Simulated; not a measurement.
# Zr3Si: pulling the crystal apart, part 2 of 3

Aim: for Zr3Si, open the crystal across a (1 0 0) plane.

DFT PBEsol, scalar-relativistic, plane waves, PAW. Earlier steps stand in the parts before.

### Step 6. Changing settings: dispersion d3bjatm

Contents of input.yaml:

```yaml
crystal:
  lattice:
    - [3.0083331042, -5.2105857826, 0.0]
    - [0.0, 0.0, -4.9128345295]
    - [11.6230755241, 6.7105857826, 0.0]
  atoms:
    - { symbol: Zr, position: [1.0, 0.25, 0.5220184639] }
    - { symbol: Zr, position: [0.5, 0.25, 0.1337821793] }
    - { symbol: Zr, position: [0.241557813, 0.25, 0.7095814794] }
    - { symbol: Zr, position: [0.741557813, 0.25, 0.3213451949] }
    - { symbol: Zr, position: [0.758442187, 0.25, 0.7095814794] }
    - { symbol: Zr, position: [0.258442187, 0.25, 0.3213451949] }
    - { symbol: Zr, position: [0.5, 0.75, 0.6426903898] }
    - { symbol: Zr, position: [0.0, 0.75, 0.2544541052] }
    - { symbol: Zr, position: [0.258442187, 0.75, 0.4551273742] }
    - { symbol: Zr, position: [0.758442187, 0.75, 0.0668910897] }
    - { symbol: Zr, position: [0.741557813, 0.75, 0.4551273742] }
    - { symbol: Zr, position: [0.241557813, 0.75, 0.0668910897] }
    - { symbol: Si, position: [0.0, 0.75, 0.6470604742] }
    - { symbol: Si, position: [0.5, 0.75, 0.2588241897] }
    - { symbol: Si, position: [0.5, 0.25, 0.5176483794] }
    - { symbol: Si, position: [0.0, 0.25, 0.1294120949] }
basis:
  ecutwfc: 420
kpoints:
  mp_grid: { grid: [7, 8, 4] }
hamiltonian:
  xc: pbesol
  dispersion: d3bjatm
scf:
  occupations: { method: gaussian, width: 0.15 }
output:
  forces: true
  eigenvalues: true
  stress: true
```

Command:

```bash
dft run input.yaml --threads 2 --pin off --max-ram 5120MiB --backend cpu --events-out ev --progress --plain --runs-dir out
```

Log, shortened:

```text
Warning: RAYON_NUM_THREADS=2 ignored (pool sized by the plan → 2); use --threads N
[...]
Pseudopotentials: kind: paw
Pseudopotential: Zr, paw, valence charge 12, recommended cutoff 420 eV (normal), Zr.paw
Pseudopotential: Si, paw, valence charge 4, recommended cutoff 420 eV (normal), Si.paw
Functional definition: PBEsol
[...]
Crystal: 16 atoms, lattice volume = 396.715 Å³
[...]
  atom   5  Zr    -0.09915957     0.29304837     0.00000000
  atom   6  Zr     0.00268572     0.02565260     0.00000000
  atom   7  Zr    -0.13470932    -0.07777446     0.00000000
  atom   8  Zr     0.02907293     0.01678527     0.00000000
[...]
--- Stress (GPa, compression-positive) ---
       -5.591105       0.178608       0.000000
        0.178608      -5.797343       0.000000
        0.000000       0.000000      -7.370991
  P = ⅓ Tr σ = -6.2531 GPa (-62.531 kbar)
--- Band table (eV; the first three rows and the last of 60) ---
[...]
```

Wall time 79 s (2 threads of Intel Xeon Platinum 8259CL at 2.50GHz (Skylake/Cascade Lake), shared host); peak memory 1.9 GiB.

```csv
run,ending,energy change,pressure (GPa),gap (eV),force (eV/Å),cycles,time
step 5,converged,0,-3.7,0.00,0.35,8,74 s
variant,converged,-433.0 meV/atom (offset of the dispersion model),-6.3,0.00,0.31,8,79 s
```

Changing the dispersion term moves the energy by -433.0 meV/atom, and the pressure goes from -3.7 to -6.3 GPa and the largest force goes from 0.35 to 0.31 eV/Å. The dispersion term adds attraction between atoms and pulls the pressure down.

### Step 7. Point d = 0.50 Å

Contents of input.yaml:

```yaml
crystal:
  lattice:
    - [3.0083331042, -5.2105857826, 0.0]
    - [0.0, 0.0, -4.9128345295]
    - [9.4580120146, 5.4605857826, 0.0]
  atoms:
    - { symbol: Zr, position: [1.0, 0.25, 0.6415153651] }
    - { symbol: Zr, position: [0.5, 0.25, 0.164406682] }
    - { symbol: Zr, position: [0.241557813, 0.25, 0.872014025] }
    - { symbol: Zr, position: [0.741557813, 0.25, 0.394905342] }
    - { symbol: Zr, position: [0.758442187, 0.25, 0.872014025] }
    - { symbol: Zr, position: [0.258442187, 0.25, 0.394905342] }
    - { symbol: Zr, position: [0.5, 0.75, 0.789810684] }
    - { symbol: Zr, position: [0.0, 0.75, 0.312702001] }
    - { symbol: Zr, position: [0.258442187, 0.75, 0.559312024] }
    - { symbol: Zr, position: [0.758442187, 0.75, 0.082203341] }
    - { symbol: Zr, position: [0.741557813, 0.75, 0.559312024] }
    - { symbol: Zr, position: [0.241557813, 0.75, 0.082203341] }
    - { symbol: Si, position: [0.0, 0.75, 0.7951811383] }
    - { symbol: Si, position: [0.5, 0.75, 0.3180724553] }
    - { symbol: Si, position: [0.5, 0.25, 0.6361449107] }
    - { symbol: Si, position: [0.0, 0.25, 0.1590362277] }
basis:
  ecutwfc: 420
kpoints:
  mp_grid: { grid: [7, 8, 4] }
hamiltonian:
  xc: pbesol
scf:
  occupations: { method: gaussian, width: 0.15 }
output:
  forces: true
  stress: true
  eigenvalues: true
```

Command:

```bash
dft run input.yaml --threads 2 --pin off --max-ram 5120MiB --backend cpu --events-out ev --progress --plain --runs-dir out
```

Log, shortened:

```text
Warning: RAYON_NUM_THREADS=2 ignored (pool sized by the plan → 2); use --threads N
[...]
[... 4 set-up lines as earlier in the session ...]
[...]
Crystal: 16 atoms, lattice volume = 322.818 Å³
[...]
  atom   5  Zr     0.71271649     0.76235992     0.00000000
  atom   6  Zr     0.01782287     0.04953557     0.00000000
  atom   7  Zr     0.73022948     0.42159819     0.00000000
  atom   8  Zr    -0.02134736    -0.01232490     0.00000000
[...]
--- Stress (GPa, compression-positive) ---
       -5.007192      -2.094346       0.000000
       -2.094346      -2.588850       0.000000
        0.000000       0.000000      -2.980829
  P = ⅓ Tr σ = -3.5256 GPa (-35.256 kbar)
--- Band table (eV; the first three rows and the last of 60) ---
[...]
```

Run time: 56 s. Hardware: 2 threads of Intel Xeon Platinum 8259CL at 2.50GHz (Skylake/Cascade Lake), shared host; peak memory 1.6 GiB.

### Step 8. Point d = 2.00 Å

Contents of input.yaml:

```yaml
crystal:
  lattice:
    - [3.0083331042, -5.2105857826, 0.0]
    - [0.0, 0.0, -4.9128345295]
    - [10.7570501203, 6.2105857826, 0.0]
  atoms:
    - { symbol: Zr, position: [1.0, 0.25, 0.5640449717] }
    - { symbol: Zr, position: [0.5, 0.25, 0.1445526754] }
    - { symbol: Zr, position: [0.241557813, 0.25, 0.7667082549] }
    - { symbol: Zr, position: [0.741557813, 0.25, 0.3472159586] }
    - { symbol: Zr, position: [0.758442187, 0.25, 0.7667082549] }
    - { symbol: Zr, position: [0.258442187, 0.25, 0.3472159586] }
    - { symbol: Zr, position: [0.5, 0.75, 0.6944319172] }
    - { symbol: Zr, position: [0.0, 0.75, 0.2749396209] }
    - { symbol: Zr, position: [0.258442187, 0.75, 0.491768634] }
    - { symbol: Zr, position: [0.758442187, 0.75, 0.0722763377] }
    - { symbol: Zr, position: [0.741557813, 0.75, 0.491768634] }
    - { symbol: Zr, position: [0.241557813, 0.75, 0.0722763377] }
    - { symbol: Si, position: [0.0, 0.75, 0.6991538271] }
    - { symbol: Si, position: [0.5, 0.75, 0.2796615308] }
    - { symbol: Si, position: [0.5, 0.25, 0.5593230618] }
    - { symbol: Si, position: [0.0, 0.25, 0.1398307655] }
basis:
  ecutwfc: 420
kpoints:
  mp_grid: { grid: [7, 8, 4] }
hamiltonian:
  xc: pbesol
scf:
  occupations: { method: gaussian, width: 0.15 }
output:
  forces: true
  stress: true
  eigenvalues: true
```

Command:

```bash
dft run input.yaml --threads 2 --pin off --max-ram 5120MiB --backend cpu --events-out ev --progress --plain --runs-dir out
```

Log, shortened:

```text
Warning: RAYON_NUM_THREADS=2 ignored (pool sized by the plan → 2); use --threads N
[...]
[... 4 set-up lines as earlier in the session ...]
[...]
Crystal: 16 atoms, lattice volume = 367.156 Å³
[...]
  atom   5  Zr     0.20903939     0.54392174     0.00000000
  atom   6  Zr    -0.00012825     0.03274134     0.00000000
  atom   7  Zr     0.13278676     0.07666447     0.00000000
  atom   8  Zr     0.01714476     0.00989853     0.00000000
[...]
--- Stress (GPa, compression-positive) ---
       -4.130939      -0.589635      -0.000000
       -0.589635      -3.450088       0.000000
       -0.000000       0.000000      -5.146442
  P = ⅓ Tr σ = -4.2425 GPa (-42.425 kbar)
--- Band table (eV; the first three rows and the last of 60) ---
[...]
```

Run time: 67 s. Hardware: 2 threads of Intel Xeon Platinum 8259CL at 2.50GHz (Skylake/Cascade Lake), shared host; peak memory 1.8 GiB.

### Step 9. d = 6.00 Å

Contents of input.yaml:

```yaml
crystal:
  lattice:
    - [3.0083331042, -5.2105857826, 0.0]
    - [0.0, 0.0, -4.9128345295]
    - [14.2211517354, 8.2105857826, 0.0]
  atoms:
    - { symbol: Zr, position: [1.0, 0.25, 0.4266503968] }
    - { symbol: Zr, position: [0.5, 0.25, 0.1093413813] }
    - { symbol: Zr, position: [0.241557813, 0.25, 0.5799473404] }
    - { symbol: Zr, position: [0.741557813, 0.25, 0.2626383249] }
    - { symbol: Zr, position: [0.758442187, 0.25, 0.5799473404] }
    - { symbol: Zr, position: [0.258442187, 0.25, 0.2626383249] }
    - { symbol: Zr, position: [0.5, 0.75, 0.5252766497] }
    - { symbol: Zr, position: [0.0, 0.75, 0.2079676342] }
    - { symbol: Zr, position: [0.258442187, 0.75, 0.3719797061] }
    - { symbol: Zr, position: [0.758442187, 0.75, 0.0546706906] }
    - { symbol: Zr, position: [0.741557813, 0.75, 0.3719797061] }
    - { symbol: Zr, position: [0.241557813, 0.75, 0.0546706906] }
    - { symbol: Si, position: [0.0, 0.75, 0.5288483591] }
    - { symbol: Si, position: [0.5, 0.75, 0.2115393436] }
    - { symbol: Si, position: [0.5, 0.25, 0.4230786873] }
    - { symbol: Si, position: [0.0, 0.25, 0.1057696719] }
basis:
  ecutwfc: 420
kpoints:
  mp_grid: { grid: [7, 8, 4] }
hamiltonian:
  xc: pbesol
scf:
  occupations: { method: gaussian, width: 0.15 }
output:
  forces: true
  stress: true
  eigenvalues: true
  write_density: true
  write_potential: true
  elf: true
  volumetric_format: npy
```

Command:

```bash
dft run input.yaml --threads 2 --pin off --max-ram 5120MiB --backend cpu --events-out ev --progress --plain --runs-dir out
```

Log, shortened:

```text
Warning: RAYON_NUM_THREADS=2 ignored (pool sized by the plan → 2); use --threads N
[...]
[... 4 set-up lines as earlier in the session ...]
[...]
Crystal: 16 atoms, lattice volume = 485.392 Å³
Basis set: ecut = 420 eV, 9447 PW (Γ), exchange–correlation on 90×72×240 points (8 copies of the dense FFT grid, shifted against one another)
[...]
WARN: The input density's exchange-correlation potential varies sharply where the density is thin. Do not read a vacuum level from v_tot or v_xc, or from such a field of the output density. On a cell that repeats whose density bears no net charge and no dipole along the vacuum's axis use [...]
  atom   2  Zr     0.13392666     0.07732259     0.00000000
  atom   3  Zr    -0.14658623    -0.44479950    -0.00000000
  atom   4  Zr     0.00435469    -0.02583703     0.00000000
  atom   5  Zr    -0.45850078     0.09545236     0.00000000
  atom   6  Zr    -0.02019817     0.01668979     0.00000000
  atom   7  Zr    -0.13392666    -0.07732259     0.00000000
  atom   8  Zr    -0.08930119    -0.05155806     0.00000000
[...]
--- Stress (GPa, compression-positive) ---
       -1.855782       0.566107      -0.000000
        0.566107      -2.509466      -0.000000
       -0.000000       0.000000      -3.538392
  P = ⅓ Tr σ = -2.6345 GPa (-26.345 kbar)
--- Band table (eV; the first three rows and the last of 60) ---
[...]
```

It took 2.5 min on 2 threads of Intel Xeon Platinum 8259CL at 2.50GHz (Skylake/Cascade Lake), shared host; peak memory 2.2 GiB.

Density in a lattice plane of the grid's cell (edges 6.02 and 16.42 Å, at 0.250 of the third edge), which holds Zr and Si.

Ten even steps from ' ' (0.00 e/Å³) to '@' (4.04 e/Å³):
```
                
                
                
                
                
                
                
  ==@@::  ::@@==
  --%%::  ::%%--
                
@@--          --
@@::          ::
                
  ..##::  ::##..
  --@@==  ==@@--
    ..      ..  
      ..++..    
      ==%%==    
        ..      
                
```
Columns run along the first of these edges and rows up along the second, over one cell in 8 and 20 even steps from the bottom left corner. Atoms in the plane (fractional): Zr at (0.00, 0.43), Zr at (0.50, 0.11), Zr at (0.24, 0.58), Zr at (0.74, 0.26), Zr at (0.76, 0.58), Zr at (0.26, 0.26), Si at (0.50, 0.42), Si at (0.00, 0.11).

ELF in the same plane.

Values, 12 rows by 6 columns:
```
0.04 0.05 0.11 0.14 0.11 0.05
0.00 0.00 0.00 0.00 0.00 0.00
0.08 0.03 0.06 0.15 0.06 0.03
0.42 0.04 0.11 0.47 0.11 0.04
0.18 0.71 0.76 0.24 0.76 0.71
0.29 0.24 0.25 0.63 0.25 0.24
0.21 0.27 0.71 0.41 0.71 0.27
0.21 0.22 0.14 0.46 0.14 0.22
0.32 0.79 0.72 0.27 0.72 0.79
0.73 0.43 0.16 0.44 0.16 0.43
0.31 0.79 0.23 0.72 0.23 0.79
0.38 0.39 0.30 0.17 0.30 0.39
```
Columns run along the first of these edges and rows up along the second, over one cell in 6 and 12 even steps from the bottom left corner. Atoms in the plane (fractional): Zr at (0.00, 0.43), Zr at (0.50, 0.11), Zr at (0.24, 0.58), Zr at (0.74, 0.26), Zr at (0.76, 0.58), Zr at (0.26, 0.26), Si at (0.50, 0.42), Si at (0.00, 0.11).

Both are smooth fields of the valence electrons: close to the nuclei they are not physical.

The highest ELF values outside the cores: 0.80 on the Si–Zr line, 1.1 Å from Si; 0.77 in the shell around Si, 1.0 Å from Si; 0.77 beside Si, off the lines to its neighbours, 1.0 Å from Si.

### Step 10. Point d = -0.30 Å

Contents of input.yaml:

```yaml
crystal:
  lattice:
    - [3.0083331042, -5.2105857826, 0.0]
    - [0.0, 0.0, -4.9128345295]
    - [8.7651916916, 5.0605857826, 0.0]
  atoms:
    - { symbol: Zr, position: [1.0, 0.25, 0.692222172] }
    - { symbol: Zr, position: [0.5, 0.25, 0.1774017533] }
    - { symbol: Zr, position: [0.241557813, 0.25, 0.9409399607] }
    - { symbol: Zr, position: [0.741557813, 0.25, 0.426119542] }
    - { symbol: Zr, position: [0.758442187, 0.25, 0.9409399607] }
    - { symbol: Zr, position: [0.258442187, 0.25, 0.426119542] }
    - { symbol: Zr, position: [0.5, 0.75, 0.852239084] }
    - { symbol: Zr, position: [0.0, 0.75, 0.3374186654] }
    - { symbol: Zr, position: [0.258442187, 0.75, 0.6035212953] }
    - { symbol: Zr, position: [0.758442187, 0.75, 0.0887008766] }
    - { symbol: Zr, position: [0.741557813, 0.75, 0.6035212953] }
    - { symbol: Zr, position: [0.241557813, 0.75, 0.0887008766] }
    - { symbol: Si, position: [0.0, 0.75, 0.8580340311] }
    - { symbol: Si, position: [0.5, 0.75, 0.3432136124] }
    - { symbol: Si, position: [0.5, 0.25, 0.6864272249] }
    - { symbol: Si, position: [0.0, 0.25, 0.1716068063] }
basis:
  ecutwfc: 420
kpoints:
  mp_grid: { grid: [7, 8, 4] }
hamiltonian:
  xc: pbesol
scf:
  occupations: { method: gaussian, width: 0.15 }
output:
  forces: true
  stress: true
  eigenvalues: true
```

Command:

```bash
dft run input.yaml --threads 2 --pin off --max-ram 5120MiB --backend cpu --events-out ev --progress --plain --runs-dir out
```

Log, shortened:

```text
[...]
SCF converged after 7 iterations
Free energy (F): -52035.669520 eV
[...]
E sigma→0 (E₀):  -52035.609740 eV
Entropy (-TS):   -0.119558 eV (-7.472 meV/atom)
Fermi energy:    15.126584 eV
[...]
--- Forces (eV/Å), atoms counted from 1 ---
  atom   1  Zr    -0.21287719    -0.12290470     0.00000000
  atom   2  Zr     0.88977470     0.51371166     0.00000000
  atom   3  Zr    -1.29861999    -0.54542414    -0.00000000
[...]
  atom   5  Zr    -1.12166116    -0.85192583     0.00000000
  atom   6  Zr    -0.06753834     0.00092692     0.00000000
  atom   7  Zr    -0.88977470    -0.51371166     0.00000000
  atom   8  Zr     0.21287719     0.12290470     0.00000000
[...]
--- Stress (GPa, compression-positive) ---
        6.356093       2.471655       0.000000
        2.471655       3.502071       0.000000
        0.000000       0.000000       3.791629
  P = ⅓ Tr σ = 4.5499 GPa (45.499 kbar)
--- Band table (eV; the first three rows and the last of 60) ---
[...]
```

Run time: 56 s. Hardware: 2 threads of Intel Xeon Platinum 8259CL at 2.50GHz (Skylake/Cascade Lake), shared host; peak memory 1.5 GiB.

(Continued in part 3 of 3.)
